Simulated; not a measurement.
**Ne³⁺ in [He] 2s2 2p3: an all-electron calculation**

Wanted: eigenvalues, radial structure and energy terms of the neon ion Ne3+.

The numbers are computed with a radial shooting solver on a logarithmic mesh, Libxc functionals (non-relativistic Kohn-Sham, TASK exchange with Perdew-Wang LDA correlation, spin-unpolarised, spherical densities, point nucleus), except any that are marked as measured or tabulated.

### 1 The system

| Quantity | Value |
| --- | --- |
| element | neon (Z = 10) |
| charge | +3 |
| electrons | 7 |
| configuration | [He] 2s2 2p3 |

The outer shells:

Ne³⁺
```
[He] core
2s [↑↓]
2p [↑ ][↑ ][↑ ]
```

In the logs a row gives level, spin channel, occupation and eigenvalue; Etot, Ekin, Encl (electron-nucleus), Eh (Hartree) and Exc are energies, all in hartree; err is the last residual, it the number of iterations.

### 2 Self-consistent calculation

Input:

```text
Z 10
configuration [He] 2s2 2p3
relativity non-relativistic
functional task,pw
spin unpolarised
nucleus point
```

Output:

```text
1s      1   2.0000         -33.91255087
2s      1   2.0000          -3.91334672
2p      1   3.0000          -2.99316122
Etot -123.9549914432937
Ekin 123.58239105212864
Encl -280.47091485421754
Eh 43.23202558664904
Exc -10.298493227853811
err 5.024500523138691e-07
it 10
```

### 3 Orbitals and density

Radial moments (bohr):

| level | occupation | energy (eV) | <r> | outermost maximum (interpolated) | 90 % within | nodes |
| --- | --- | --- | --- | --- | --- | --- |
| 1s | 2 | -922.81 | 0.1581 | 0.103 | 0.283 | 0 |
| 2s | 2 | -106.49 | 0.7957 | 0.647 | 1.24 | 1 |
| 2p | 3 | -81.448 | 0.7555 | 0.567 | 1.25 | 0 |

The radial density on a logarithmic grid:

| r (bohr) | 4πr²ρ (e/bohr) |
| --- | --- |
| 0.00502 | 0.1802 |
| 0.00680 | 0.3195 |
| 0.00914 | 0.5511 |
| 0.0124 | 0.9486 |
| 0.0167 | 1.575 |
| 0.0226 | 2.570 |
| 0.0303 | 3.979 |
| 0.0411 | 5.898 |
| 0.0557 | 8.107 |
| 0.0749 | 10.03 |
| 0.102 | 10.95 |
| 0.137 | 10.11 |
| 0.185 | 7.669 |
| 0.249 | 5.230 |
| 0.337 | 4.506 |
| 0.457 | 5.632 |
| 0.614 | 6.399 |
| 0.833 | 5.093 |
| 1.12 | 2.577 |
| 1.52 | 0.7055 |
| 2.04 | 0.09536 |
| 2.76 | 0.004782 |

Radial Coulomb (F) and exchange (G) integrals, eV:

| integral | shells | value |
| --- | --- | --- |
| F0 | 2p, 2p | 32.969 |
| F2 | 2p, 2p | 15.326 |
| F0 | 2p, 2s | 31.762 |
| G1 | 2p, 2s | 19.199 |
| F0 | 2p, 1s | 46.081 |
| G1 | 2p, 1s | 5.963 |
| F0 | 2s, 2s | 30.976 |
| F0 | 2s, 1s | 43.667 |
| G0 | 2s, 1s | 3.570 |
| F0 | 1s, 1s | 162.18 |

X-ray form factor f at sin θ/λ (1/Å): 0.05: 6.93, 0.15: 6.43, 0.25: 5.58, 0.4: 4.16, 0.6: 2.72, 1: 1.60, 1.5: 1.23.

### 4 What came out

| quantity | value |
| --- | --- |
| total energy | -123.95499 hartree |
| exchange-correlation share of it | 8.31 % |
| −T/E | 0.9970 |
| highest occupied level | 2p, -81.448 eV |
| most extended occupied level | 2s, <r> = 0.796 bohr |
| radius at density 0.001 e/bohr³ | 2.16 bohr |
| maxima of the radial density | 2 |
| ionisation energy, NIST | 97.190 (semi-emp.) eV |

2 principal shells are occupied and 2 maxima appear in the radial density. −T/E = 0.9970, near the virial value of 1. Minus the highest eigenvalue, 81.448 eV, is 84 % of the tabulated ionisation energy (97.190 eV); the potential of a semilocal functional falls off too fast, so its top eigenvalue is too shallow. Spin polarisation and multiplet splitting are left out.

The run behind this took 0.03 s of wall time on one thread (processor not recorded).
